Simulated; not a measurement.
# TiAg: one candidate of a structure search, part 2 of 2

Aim: relax a trial structure of TiAg and see where it ends.

DFT PBE, scalar-relativistic, plane waves, PAW. The steps go on from the part before.

## (5) Final relaxation

The end of the coarse run is made exact in the group found at a tolerance of 0.06 Å and reduced to its primitive cell.

input.yaml reads:

```yaml
crystal:
  lattice:
    - [0.0, 2.7023759149, 2.7023759149]
    - [2.7023759149, 0.0, 2.7023759149]
    - [2.7023759149, 2.7023759149, 0.0]
  atoms:
    - { symbol: Ti, position: [0.0, 0.0, 0.0], spin: 0.93 }
    - { symbol: Ag, position: [0.5, 0.5, 0.5] }
basis:
  ecutwfc: 420
kpoints:
  mp_grid: { grid: [18, 18, 18] }
hamiltonian:
  xc: pbe
scf:
  occupations: { method: gaussian, width: 0.1 }
output:
  forces: true
  stress: true
  eigenvalues: true
  populations: true
magnetization:
  spin_polarized: true
relax:
  adjacent_minimum: "off"
  f_tol: 0.01
  max_steps: 80
  cell: { stress_tol: 0.05 }
```

Run with:

```sh
> dft run input.yaml --threads 1 --pin off --max-ram 2048MiB --backend cpu --events-out ev --progress --plain --runs-dir out
```

What it wrote:

```text
Warning: RAYON_NUM_THREADS=1 ignored (pool sized by the plan → 1); use --threads N
Engine: dft, x86_64-unknown-linux-gnu
Pseudopotentials: kind: paw
Pseudopotential: Ti, paw, valence charge 12, recommended cutoff 420 eV (normal), Ti.paw
Pseudopotential: Ag, paw, valence charge 19, recommended cutoff 420 eV (normal), Ag.paw
Functional definition: PBE
  parameter kappa = 0.804
  parameter beta = 0.06672455060314922
  exchange = pbe_x(kappa = kappa, mu = beta*pi^2/3)
  correlation = pbe_c(beta = beta)
Crystal: 2 atoms, lattice volume = 39.470 Å³
Basis set: ecut = 420 eV, 749 PW (Γ), exchange–correlation on 54×54×54 points (8 copies of the dense FFT grid, shifted against one another)
Bands: 20, of which v1, the nominal top of the filled ones, is band 16 counted from 1 (15 counted from 0)
Symmetry: 48 space group operations
Space group: Fm-3m (ITA 225), of the structure as read, at distance tolerance 3.4e-5 Å
Magnetic group: BNS 225.116 (UNI 1618), of the structure as read, at distance tolerance 3.4e-5 Å
k-points: 195 of 5832
Non-local potential: Ti, projectors of the file, l = 0: 3, l = 1: 2, l = 2: 3, l = 3: 1
Non-local potential: Ag, projectors of the file, l = 0: 3, l = 1: 2, l = 2: 2, l = 3: 1
PAW form: soft (Blöchl's): semilocal exchange-correlation on the pseudo side does not see the compensation charge
PAW one-centre angular grid: Ti, 590 points (default); XC on 64 Gauss nodes
PAW one-centre angular grid: Ag, 590 points (default); XC on 64 Gauss nodes
Initial density: superposition of atomic densities (chi_scale 0.1, normalization cell)
Starting moments: Σ|m| = 0.93 μB on 1 of 2 sites
Initial wavefunctions: pseudopotential atomic-orbital guess
Functional: x = pbe(κ = 0.804, μ = 0.2195149727645171), c = pbe(β = 0.06672455060314922)
SCF iter   1: F=—  HF=-10089.759549 eV  |F-HF|=—  |Δ(HF+E_count)|=         —  Δρ=4.67e-2 (↑4.67e-2 ↓4.58e-2)  dr2=3.73e0  dr2_m=1.67e-2  M=0.925 μB ∫|m|=0.927 μB  β_m=0.30  ethr=3.10e-3  ⟨swp⟩=3.9  Hψ=28715  notcnv=0
Mixer restart at iter 1: flushing history
preconditioner: auto → Kerker (q_TF=auto, 2.621 Å⁻¹)  [metal: Δε(μ)=0.003 eV  Ē_g=5.190 eV  σ=0.100 eV  W_gap=0.02  n_scr=14 (ndim 8)  ℏωp=22.9 eV  f_vac=0.000  D(μ)=2.83/eV (n_scr^D=26)]
spin=Collinear: Kerker preconditioning applied to the charge; magnetization (m = ρ↑ − ρ↓) channel mixes plain (no charge-response kernel on spin).
SCF iter   2: F=—  HF=-10089.166204 eV  |F-HF|=—  |Δ(HF+E_count)|=   5.93e-1  Δρ=2.35e-2 (↑2.35e-2 ↓2.15e-2)  dr2=8.84e-1  dr2_m=7.49e-3  M=0.952 μB ∫|m|=0.953 μB  β_m=0.42  ethr=3.10e-3  ⟨swp⟩=2.0  Hψ=14926  notcnv=0  defer=120
SCF iter   3: F=—  HF=-10088.961954 eV  |F-HF|=—  |Δ(HF+E_count)|=   2.04e-1  Δρ=8.42e-3 (↑8.42e-3 ↓6.74e-3)  dr2=6.08e-2  dr2_m=1.10e-3  M=0.989 μB ∫|m|=0.990 μB  β_m=0.65  ethr=2.85e-3  ⟨swp⟩=2.1  Hψ=12834  notcnv=0  defer=115
SCF iter   4: F=—  HF=-10088.966812 eV  |F-HF|=—  |Δ(HF+E_count)|=         —  Δρ=3.91e-3 (↑3.91e-3 ↓3.34e-3)  dr2=2.28e-3  dr2_m=3.67e-3  M=1.109 μB ∫|m|=1.110 μB  β_m=0.65  ethr=1.96e-4  ⟨swp⟩=2.8  Hψ=17374  notcnv=0  defer=95
Mixer restart at iter 4: flushing history
SCF iter   5: F=—  HF=-10088.967701 eV  |F-HF|=—  |Δ(HF+E_count)|=   8.89e-4  Δρ=2.57e-3 (↑2.57e-3 ↓1.93e-3)  dr2=7.81e-4  dr2_m=1.61e-3  M=1.143 μB ∫|m|=1.144 μB  β_m=0.82  ethr=7.36e-6  ⟨swp⟩=2.6  Hψ=14210  notcnv=0  defer=91
SCF iter   6: F=—  HF=-10088.967935 eV  |F-HF|=—  |Δ(HF+E_count)|=   2.34e-4  Δρ=6.20e-4 (↑5.32e-4 ↓6.20e-4)  dr2=4.69e-4  dr2_m=3.59e-6  M=1.181 μB ∫|m|=1.183 μB  β_m=0.71  ethr=2.52e-6  ⟨swp⟩=2.1  Hψ=12647  notcnv=0  defer=91
SCF iter   7: F=—  HF=-10088.967949 eV  |F-HF|=—  |Δ(HF+E_count)|=   1.39e-5  Δρ=1.21e-4 (↑1.21e-4 ↓8.96e-5)  dr2=1.12e-5  dr2_m=7.62e-7  M=1.185 μB ∫|m|=1.187 μB  β_m=0.86  ethr=1.51e-6  ⟨swp⟩=2.8  Hψ=13889  notcnv=0  defer=91
SCF iter   8: F=—  HF=-10088.967963 eV  |F-HF|=—  |Δ(HF+E_count)|=   1.41e-5  Δρ=7.72e-5 (↑7.72e-5 ↓5.89e-5)  dr2=7.57e-7  dr2_m=1.43e-6  M=1.184 μB ∫|m|=1.186 μB  β_m=0.92  ethr=3.60e-8  ⟨swp⟩=2.2  Hψ=12604  notcnv=0  defer=91
SCF iter   9: F=—  HF=-10088.967963 eV  |F-HF|=—  |Δ(HF+E_count)|=   5.90e-7  Δρ=1.20e-5 (↑1.20e-5 ↓1.15e-5)  dr2=1.40e-7  dr2_m=7.42e-9  M=1.185 μB ∫|m|=1.187 μB  β_m=0.91  ethr=2.44e-9  ⟨swp⟩=2.0  Hψ=13516  notcnv=0  defer=91
SCF iter  10: F=—  HF=-10088.967964 eV  |F-HF|=—  |Δ(HF+E_count)|=   3.91e-8  Δρ=9.29e-6 (↑9.29e-6 ↓3.02e-6)  dr2=5.04e-8  dr2_m=6.79e-9  M=1.186 μB ∫|m|=1.187 μB  β_m=0.96  ethr=4.51e-10  ⟨swp⟩=2.3  Hψ=11628  notcnv=0  defer=91
SCF iter  11: F=—  HF=-10088.967964 eV  |F-HF|=—  |Δ(HF+E_count)|=   1.11e-8  Δρ=2.07e-6 (↑1.96e-6 ↓2.07e-6)  dr2=8.52e-10  dr2_m=1.21e-9  M=1.186 μB ∫|m|=1.187 μB  β_m=0.98  ethr=1.62e-10  ⟨swp⟩=2.1  Hψ=11629  notcnv=0  defer=91
SCF iter  12: F=-10088.967964 eV  HF=-10088.967964 eV  |F-HF|=2.55e-11  |Δ(HF+E_count)|=  6.17e-10  Δρ=2.96e-7 (↑2.96e-7 ↓1.38e-7)  dr2=4.49e-11  dr2_m=8.19e-12  M=1.186 μB ∫|m|=1.187 μB  ethr=2.75e-12  ⟨swp⟩=2.2  Hψ=22892  notcnv=0
SCF 1 converged in 12 iterations: F = -10088.967964 eV  dr2 = 4.49e-11
relax step   1: F+E_penalty+E_count = -10088.96796354 eV  Δ(F+E_penalty+E_count) = +0.000e0 eV  max|allowed force component| = 1.967e-28 eV/Å  Δτ_max = 0.0000 Å  P = +1.516 GPa  Ω = 39.470 Å³  (12 SCF iters, dr2 threshold 1.00e-7 eV, accepted)
Crystal: 2 atoms, lattice volume = 40.504 Å³
Initial density: handed on by an earlier stage of this run
Starting moments: Σ|m| = 0.93 μB on 1 of 2 sites; this step starts from the density that it was given
Initial wavefunctions: those handed on with the density
iter 1 solved again at ethr=1.77e-5 eV; its pass at ethr=3.10e-3 eV (dr2=5.48e-3 eV) is discarded
SCF iter   1: F=—  HF=-10088.971905 eV  |F-HF|=—  |Δ(HF+E_count)|=         —  Δρ=2.96e-3 (↑2.96e-3 ↓2.47e-3)  dr2=5.79e-3  dr2_m=1.76e-3  M=1.256 μB ∫|m|=1.257 μB  β_m=0.65  ethr=1.77e-5  ⟨swp⟩=1.0  Hψ=38996  notcnv=0
preconditioner: auto → none  [metal: Δε(μ)=0.005 eV  Ē_g=5.613 eV  σ=0.100 eV  W_gap=0.03  n_scr=8 (ndim 8)  ℏωp=22.6 eV  f_vac=0.000  D(μ)=2.60/eV (n_scr^D=26)]
SCF iter   2: F=—  HF=-10088.972460 eV  |F-HF|=—  |Δ(HF+E_count)|=   5.55e-4  Δρ=2.36e-3 (↑2.36e-3 ↓2.28e-3)  dr2=8.01e-3  dr2_m=7.28e-5  M=1.243 μB ∫|m|=1.244 μB  β_m=0.34  ethr=1.77e-5  ⟨swp⟩=2.0  Hψ=13831  notcnv=0
SCF iter   3: F=—  HF=-10088.970254 eV  |F-HF|=—  |Δ(HF+E_count)|=   2.21e-3  Δρ=9.55e-4 (↑8.69e-4 ↓9.55e-4)  dr2=9.97e-5  dr2_m=2.82e-4  M=1.251 μB ∫|m|=1.253 μB  β_m=0.47  ethr=1.77e-5  ⟨swp⟩=2.0  Hψ=10803  notcnv=0
SCF iter   4: F=—  HF=-10088.970500 eV  |F-HF|=—  |Δ(HF+E_count)|=   2.46e-4  Δρ=2.59e-4 (↑2.59e-4 ↓2.07e-4)  dr2=2.76e-6  dr2_m=1.91e-5  M=1.251 μB ∫|m|=1.253 μB  β_m=0.49  ethr=3.22e-7  ⟨swp⟩=2.2  Hψ=16269  notcnv=0
SCF iter   5: F=—  HF=-10088.970545 eV  |F-HF|=—  |Δ(HF+E_count)|=   4.44e-5  Δρ=4.94e-5 (↑4.12e-5 ↓4.94e-5)  dr2=3.30e-6  dr2_m=1.75e-7  M=1.250 μB ∫|m|=1.252 μB  β_m=0.70  ethr=8.89e-9  ⟨swp⟩=2.9  Hψ=14669  notcnv=0
SCF iter   6: F=—  HF=-10088.970569 eV  |F-HF|=—  |Δ(HF+E_count)|=   2.44e-5  Δρ=3.32e-5 (↑3.32e-5 ↓1.65e-5)  dr2=6.73e-7  dr2_m=1.57e-7  M=1.249 μB ∫|m|=1.251 μB  β_m=0.85  ethr=8.89e-9  ⟨swp⟩=2.0  Hψ=11937  notcnv=0
SCF iter   7: F=—  HF=-10088.970574 eV  |F-HF|=—  |Δ(HF+E_count)|=   4.63e-6  Δρ=1.59e-5 (↑1.59e-5 ↓5.86e-6)  dr2=9.76e-8  dr2_m=3.81e-8  M=1.248 μB ∫|m|=1.250 μB  β_m=0.92  ethr=2.17e-9  ⟨swp⟩=2.0  Hψ=13507  notcnv=0
SCF iter   8: F=-10088.970574 eV  HF=-10088.970574 eV  |F-HF|=1.71e-8  |Δ(HF+E_count)|=   4.13e-7  Δρ=4.18e-6 (↑4.18e-6 ↓1.69e-6)  dr2=1.95e-8  dr2_m=1.16e-9  M=1.247 μB ∫|m|=1.249 μB  ethr=3.15e-10  ⟨swp⟩=2.4  Hψ=29675  notcnv=0
SCF 2 converged in 8 iterations: F = -10088.970574 eV  dr2 = 1.95e-8
relax step   2: F+E_penalty+E_count = -10088.97057429 eV  Δ(F+E_penalty+E_count) = -2.611e-3 eV  max|allowed force component| = 2.932e-29 eV/Å  Δτ_max = 0.0000 Å  P = -0.582 GPa  Ω = 40.504 Å³  energy of the carried Pulay correction = -2.451e-4 eV  (8 SCF iters, dr2 threshold 2.00e-7 eV, accepted)
Crystal: 2 atoms, lattice volume = 40.212 Å³
iter 1 solved again at ethr=1.10e-6 eV; its pass at ethr=3.10e-3 eV (dr2=3.41e-4 eV) is discarded
SCF iter   1: F=—  HF=-10088.971297 eV  |F-HF|=—  |Δ(HF+E_count)|=         —  Δρ=8.10e-4 (↑8.10e-4 ↓6.76e-4)  dr2=4.46e-4  dr2_m=1.28e-4  M=1.228 μB ∫|m|=1.230 μB  β_m=0.65  ethr=1.10e-6  ⟨swp⟩=2.3  Hψ=37865  notcnv=0
preconditioner: auto → none  [metal: Δε(μ)=0.005 eV  Ē_g=5.626 eV  σ=0.100 eV  W_gap=0.03  n_scr=8 (ndim 8)  ℏωp=22.7 eV  f_vac=0.000  D(μ)=2.61/eV (n_scr^D=26)]
SCF iter   2: F=—  HF=-10088.971339 eV  |F-HF|=—  |Δ(HF+E_count)|=   4.20e-5  Δρ=6.53e-4 (↑6.53e-4 ↓6.30e-4)  dr2=6.11e-4  dr2_m=4.43e-6  M=1.232 μB ∫|m|=1.234 μB  β_m=0.34  ethr=1.10e-6  ⟨swp⟩=2.0  Hψ=13832  notcnv=0
SCF iter   3: F=—  HF=-10088.971170 eV  |F-HF|=—  |Δ(HF+E_count)|=   1.69e-4  Δρ=2.52e-4 (↑2.32e-4 ↓2.52e-4)  dr2=6.82e-6  dr2_m=1.95e-5  M=1.230 μB ∫|m|=1.232 μB  β_m=0.47  ethr=1.10e-6  ⟨swp⟩=2.0  Hψ=12765  notcnv=0
SCF iter   4: F=—  HF=-10088.971187 eV  |F-HF|=—  |Δ(HF+E_count)|=   1.76e-5  Δρ=6.60e-5 (↑6.60e-5 ↓5.43e-5)  dr2=2.19e-7  dr2_m=1.25e-6  M=1.230 μB ∫|m|=1.232 μB  β_m=0.49  ethr=2.20e-8  ⟨swp⟩=2.0  Hψ=13715  notcnv=0
SCF iter   5: F=—  HF=-10088.971191 eV  |F-HF|=—  |Δ(HF+E_count)|=   3.49e-6  Δρ=1.33e-5 (↑1.14e-5 ↓1.33e-5)  dr2=2.56e-7  dr2_m=1.27e-8  M=1.230 μB ∫|m|=1.232 μB  β_m=0.70  ethr=7.07e-10  ⟨swp⟩=2.4  Hψ=12403  notcnv=0
SCF iter   6: F=—  HF=-10088.971193 eV  |F-HF|=—  |Δ(HF+E_count)|=   1.95e-6  Δρ=1.03e-5 (↑1.03e-5 ↓4.82e-6)  dr2=4.92e-8  dr2_m=1.65e-8  M=1.231 μB ∫|m|=1.233 μB  β_m=0.85  ethr=7.07e-10  ⟨swp⟩=2.0  Hψ=11996  notcnv=0
iter 7 did not close the SCF: its close was put off for a magnetic moment that had not settled (scf_convergence_deferred on its scf_iter line)
SCF iter   7: F=-10088.971193 eV  HF=-10088.971193 eV  |F-HF|=8.97e-8  |Δ(HF+E_count)|=   4.00e-7  Δρ=1.07e-5 (↑1.07e-5 ↓3.72e-6)  dr2=1.04e-7  dr2_m=9.01e-9  M=1.231 μB ∫|m|=1.233 μB  β_m=0.93  ethr=1.59e-10  ⟨swp⟩=1.8  Hψ=24093  notcnv=0
SCF iter   8: F=-10088.971193 eV  HF=-10088.971193 eV  |F-HF|=7.64e-10  |Δ(HF+E_count)|=   1.38e-8  Δρ=9.30e-7 (↑9.30e-7 ↓3.68e-7)  dr2=8.71e-10  dr2_m=6.49e-11  M=1.231 μB ∫|m|=1.233 μB  ethr=1.59e-10  ⟨swp⟩=2.0  Hψ=23563  notcnv=0
SCF 3 converged in 8 iterations: F = -10088.971193 eV  dr2 = 8.71e-10
relax step   3: F+E_penalty+E_count = -10088.97119322 eV  Δ(F+E_penalty+E_count) = -6.189e-4 eV  max|allowed force component| = 1.545e-29 eV/Å  Δτ_max = 0.0000 Å  P = -0.018 GPa  Ω = 40.212 Å³  energy of the carried Pulay correction = -1.765e-4 eV  (8 SCF iters, dr2 threshold 2.00e-7 eV, accepted)
Initial wavefunctions: pseudopotential atomic-orbital guess (no wavefunctions were taken with the density)
iter 1 solved again at ethr=4.83e-9 eV; its pass at ethr=3.10e-3 eV (dr2=1.50e-6 eV) is discarded
SCF iter   1: F=—  HF=-10088.971349 eV  |F-HF|=—  |Δ(HF+E_count)|=         —  Δρ=4.18e-5 (↑4.18e-5 ↓3.92e-5)  dr2=1.54e-7  dr2_m=4.54e-9  M=1.231 μB ∫|m|=1.233 μB  β_m=0.65  ethr=4.83e-9  ⟨swp⟩=3.4  Hψ=52793  notcnv=0
preconditioner: auto → none  [metal: Δε(μ)=0.004 eV  Ē_g=5.631 eV  σ=0.100 eV  W_gap=0.02  n_scr=8 (ndim 8)  ℏωp=22.7 eV  f_vac=0.000  D(μ)=2.61/eV (n_scr^D=26)]
SCF iter   2: F=—  HF=-10088.971358 eV  |F-HF|=—  |Δ(HF+E_count)|=   8.99e-6  Δρ=1.49e-5 (↑1.49e-5 ↓1.37e-5)  dr2=3.97e-8  dr2_m=1.29e-9  M=1.231 μB ∫|m|=1.233 μB  β_m=0.51  ethr=4.96e-10  ⟨swp⟩=2.0  Hψ=13812  notcnv=0
SCF iter   3: F=—  HF=-10088.971359 eV  |F-HF|=—  |Δ(HF+E_count)|=   9.37e-7  Δρ=7.67e-6 (↑7.67e-6 ↓7.26e-6)  dr2=1.54e-8  dr2_m=1.54e-10  M=1.231 μB ∫|m|=1.233 μB  β_m=0.47  ethr=1.28e-10  ⟨swp⟩=2.0  Hψ=10763  notcnv=0
SCF iter   4: F=—  HF=-10088.971359 eV  |F-HF|=—  |Δ(HF+E_count)|=   2.97e-7  Δρ=2.07e-6 (↑2.07e-6 ↓2.00e-6)  dr2=6.49e-10  dr2_m=1.35e-10  M=1.231 μB ∫|m|=1.233 μB  β_m=0.47  ethr=4.97e-11  ⟨swp⟩=2.0  Hψ=13009  notcnv=0
SCF iter   5: F=—  HF=-10088.971359 eV  |F-HF|=—  |Δ(HF+E_count)|=   2.22e-8  Δρ=8.22e-7 (↑8.22e-7 ↓6.83e-7)  dr2=6.80e-11  dr2_m=8.88e-11  M=1.231 μB ∫|m|=1.233 μB  β_m=0.66  ethr=2.09e-12  ⟨swp⟩=2.0  Hψ=10616  notcnv=0
SCF iter   6: F=—  HF=-10088.971359 eV  |F-HF|=—  |Δ(HF+E_count)|=   2.23e-9  Δρ=2.75e-7 (↑2.75e-7 ↓1.86e-7)  dr2=6.88e-12  dr2_m=1.80e-11  M=1.231 μB ∫|m|=1.233 μB  β_m=0.83  ethr=1.00e-12  ⟨swp⟩=2.0  Hψ=9455  notcnv=0
SCF iter   7: F=-10088.971359 eV  HF=-10088.971359 eV  |F-HF|=3.64e-12  |Δ(HF+E_count)|=  5.09e-11  Δρ=3.07e-8 (↑2.82e-8 ↓3.07e-8)  dr2=1.49e-12  dr2_m=4.52e-14  M=1.231 μB ∫|m|=1.233 μB  ethr=1.00e-12  ⟨swp⟩=3.9  Hψ=30851  notcnv=0
SCF 4 converged in 7 iterations: F = -10088.971359 eV  dr2 = 1.49e-12
relax step   4: F+E_penalty+E_count = -10088.97135924 eV  Δ(F+E_penalty+E_count) = -1.660e-4 eV  max|allowed force component| = 2.695e-29 eV/Å  Δτ_max = 0.0000 Å  P = -0.023 GPa  Ω = 40.212 Å³  stress off target by 2.32e-2 GPa  SCF on the basis re-selected at this cell (its energy is not comparable with the rows above)  (7 SCF iters)
basis re-selected at this cell: Δ(F+E_penalty+E_count) = -1.660e-4 eV, ΔP = -0.005 GPa vs the last step (what re-selecting the basis moved, of the pressure what is left beyond the Pulay correction that the steps carried, after the strain that the cell walked since its last selection, with what the two solves' SCF thresholds leave and, on support functions, any second-order correction that the steps lacked; it is no measure of the basis error at this ecutwfc). This SCF's stress stands 2.32e-2 GPa from its target on what of the cell is left free (relax.cell.stress_tol is 5.00e-2 GPa) and its largest allowed force component is 2.70e-29 eV/Å (relax.f_tol is 1.00e-2 eV/Å): within both
SCF converged after 7 iterations
Magnetization: 1.2312 μB (16.1156 up, 14.8844 down)
Absolute magnetization: 1.2350 μB (∫|ρ↑−ρ↓|, with the PAW one-centre terms)
Spin contamination: 0.0061 ħ² per cell (⟨S²⟩ above its minimum at these occupations)
Per-site moments (μB) at R_I (Å): [(0.8641961013808321, 1.1216678768342352), (0.06986707390271991, 1.1216678768342352)]
Free energy (F): -10088.971359 eV
Harris-Foulkes:  -10088.971359 eV  (|F-HF|=3.64e-12)
Internal energy: -10088.958314 eV  (E = F + TS)
E sigma→0 (E₀):  -10088.964837 eV
Entropy (-TS):   -0.013045 eV (-6.522 meV/atom)
Fermi energy:    12.963884 eV
--- Per-component energies (eV) ---
  E_band       = -499.093679
  E_kinetic    = 796.947220
  E_local      = -3592.729179  (includes V_loc(G=0)·N_el)
  E_nonlocal   = 86.543113
  E_hartree    = 1573.031947
  E_xc         = -281.815447
  E_vxc        = -356.124065  (∫ρ·V_xc dr)
  E_paw        = -4947.799198  (= ΣΔE_a)
  E_vpaw       = -579.795052  (= ΣTr[D̂ρ^β])
  E_aug_tail   = 0.000427  (compensation charges beyond the density's cutoff)
  E_ewald      = -3723.137197
  E_smearing   = -0.013045  (= −TS)
  E_closure    = 0.000000  (closes the sum)
  Σ components = -10088.971359   (vs F -10088.971359, Δ=0.00e0)
--- Forces (eV/Å), atoms counted from 1 ---
  atom   1  Ti    -0.00000000    -0.00000000    -0.00000000
  atom   2  Ag     0.00000000    -0.00000000    -0.00000000
  max |Σ_I F_I| component: 5.55e-29 eV/Å
--- Stress (GPa, compression-positive) ---
       -0.023238      -0.000000      -0.000000
       -0.000000      -0.023238      -0.000000
       -0.000000      -0.000000      -0.023238
  P = ⅓ Tr σ = -0.0232 GPa (-0.232 kbar)
--- Band table (eV; the first three rows and the last of 390) ---
  k-point 0 ↑: bands = ["-79.7865", "-44.9311", "-43.2348", "-43.2348", "-43.2348", "-21.1625", "-21.1625", "-21.1625", "6.1911", "7.2701", "7.2701", "7.5464", "7.5464", "7.5464", "13.6301", "13.6301", "13.6301", "14.3065", "14.3065", "21.4606"]
  k-point 1 ↑: bands = ["-79.7865", "-44.9312", "-43.2349", "-43.2349", "-43.2348", "-21.1637", "-21.1628", "-21.1628", "6.2456", "7.2835", "7.2835", "7.5468", "7.5604", "7.5604", "13.5958", "13.6223", "13.6223", "14.2511", "14.2511", "21.0931"]
  k-point 2 ↑: bands = ["-79.7865", "-44.9314", "-43.2349", "-43.2349", "-43.2345", "-21.1671", "-21.1637", "-21.1637", "6.4065", "7.3221", "7.3221", "7.5503", "7.6019", "7.6019", "13.4944", "13.5921", "13.5921", "14.1026", "14.1026", "20.1818"]
  k-point 194 ↓: bands = ["-79.7500", "-44.0842", "-43.2031", "-43.2027", "-43.1977", "-20.3394", "-20.3360", "-20.3331", "7.4291", "7.6224", "7.8263", "7.8401", "8.3623", "10.8708", "12.7739", "13.0593", "13.3473", "14.6871", "15.4416", "15.7896"]
--- Relaxed structure (3 steps of the walk, 3 accepted, 1 SCFs on fresh bases) ---
  F+E_penalty+E_count = -10088.97135924 eV   max|allowed force component| = 2.695e-29 eV/Å   (the final SCF, on the basis selected at the relaxed cell)
  cell:  # Å, volume = 40.2116 Å³
    - [7.105656715707395e-35, 2.719194852931479, 2.719194852931479]
    - [2.719194852931479, 3.1945595376073395e-34, 2.719194852931479]
    - [2.719194852931479, 2.719194852931479, 3.3756839717933284e-34]
  atoms:
    - { symbol: Ti, position: [-9.264843258476428e-34, 5.226321838114308e-34, 6.651682339418641e-34] }
    - { symbol: Ag, position: [0.5, 0.5, 0.5] }
--- Löwdin populations: 2 sites ---
  site symbol       q [e]    m [muB]
     0     Ti     11.7790     1.1615
     1     Ag     18.8366     0.0120
  spilling = 0.012401 (of n_electrons = 31.000000)
```

It took 43 s on 1 thread of Intel Xeon 6975P-C (Granite Rapids), shared host; peak memory 0.6 GiB.

Relaxation path:

| step | E - E(step 1) (eV/cell) | largest force component (eV/Å) | pressure (GPa) | volume (Å³) |
| --- | --- | --- | --- | --- |
| 1 | 0.0000 | 0.0000 | 1.52 | 39.47 |
| 2 | -0.0026 | 0.0000 | -0.58 | 40.50 |
| 3 | -0.0032 | 0.0000 | -0.02 | 40.21 |
| 4 | -0.0034 | 0.0000 | -0.02 | 40.21 |

Step 1 is the start. Step 4 repeats the geometry before it on a plane-wave basis chosen anew for that cell, so its energy need not be comparable with the rows above.

Lengths and angles in the start's conventional setting:

|  | before | after | change |
| --- | --- | --- | --- |
| a (Å) | 5.405 | 5.438 | +0.6 % |
| b (Å) | 5.405 | 5.438 | +0.6 % |
| c (Å) | 5.405 | 5.438 | +0.6 % |
| volume (Å³/atom) | 19.74 | 20.11 | +1.9 % |
| shortest distance (Å) | 2.702 | 2.719 | +0.6 % |
| space group (0.01 Å) | Fm-3m | Fm-3m | same |

Forces and stress were held to the start's 48 operations: a distortion of lower symmetry was not tested.

Site by site:

```
atom  moment in the atom's sphere (μB)  Löwdin electrons
 Ti1                              0.86             11.78
 Ag2                              0.07             18.84
```

The Löwdin counts miss 0.38 of the 31 electrons, which the atomic orbitals do not span, so they are no charges.

## (6) What came out

This closing draws on all 2 parts. Changes of volume or cell count from the first structure of part 1.

| quantity | value |
| --- | --- |
| symmetry at the end (tolerance 0.05 Å) | space group Fm-3m (No. 225) |
| conventional cell | a = 5.438 Å, b = 5.438 Å, c = 5.438 Å, α = 90.00°, β = 90.00°, γ = 90.00° |
| volume | 20.11 Å³/atom |
| energy over the elements | +0.63 eV/atom |
| gap on the mesh | none (metal) |
| total moment | 1.23 μB/cell |

In words: The space group Fm-3m (No. 225) is kept, and the volume per atom grows by 20.9 % from the first guess. With a positive formation energy it can't be a ground state. No finished test with a distortion of lower symmetry is shown, so the end may be a saddle point. Other magnetic orders were not searched.
